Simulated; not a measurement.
Crystal: YbP.

```
CELL_PARAMETERS angstrom
0.00000 2.77575 2.77575
2.77575 0.00000 2.77575
2.77575 2.77575 0.00000
ATOMIC_POSITIONS crystal
Yb 0.50000 0.50000 0.50000
P 0.00000 0.00000 0.00000
```

```yaml
Program: an electronic-structure code
Task: single point
Functional: PBE
Potentials_or_basis: built-in PAW
Cutoff: "420 eV (not typed: the program's choice for these potentials)"
k_mesh: 8 × 8 × 8
Occupations: fermi-dirac, width 0.05 eV
Spin: collinear spin, ferromagnetic start
Starting_moments: "[1.0, 0.0] μB"
```

On this cell: pressure 2.4 GPa; largest force zero by symmetry; net moment 0.00 μB per cell; band gap on the k mesh none (metal or under the smearing width).

The same run follows on a disturbed copy (atoms moved at random, drawn with an rms of 0.05 Å):

```
CELL_PARAMETERS angstrom
0.00000 2.77575 2.77575
2.77575 0.00000 2.77575
2.77575 2.77575 0.00000
ATOMIC_POSITIONS crystal
Yb 0.49115 0.49913 0.49868
P 0.99416 0.99149 0.01357
```

Problem. What does the disturbed cell give?

Solution. The energy (extrapolated to zero smearing) moves by +4.6 meV/atom; pressure 2.5 GPa; largest force 0.337 eV/Å; net moment 0.00 μB per cell; band gap on the k mesh none (metal or under the smearing width).

Forces on the atoms (eV/Å):
```
Yb   0.122  0.304 -0.078
P   -0.122 -0.304  0.078
```

Stress tensor (GPa, compression positive):
```
 2.44 -0.04  0.01
-0.04  2.68  0.02
 0.01  0.02  2.41
```

Caveats: spin-orbit coupling is left out, which moves the levels of the heavy elements; without U or exact exchange the f levels are misplaced, which can shift volumes; the starting moments weren't kept.

Timing: of two timed runs behind this (PBE single point; inputs of 2 atoms), the shorter took 5.2 s of wall time and the longer 55 s, on one thread of Intel Xeon at 2.3 GHz. Launch command: `dft run input.yaml --threads 1 --pin off --max-ram 3584MiB --backend cpu --events-out ev --progress --plain --runs-dir out`. The hosts were shared with other jobs. The program was a development build.
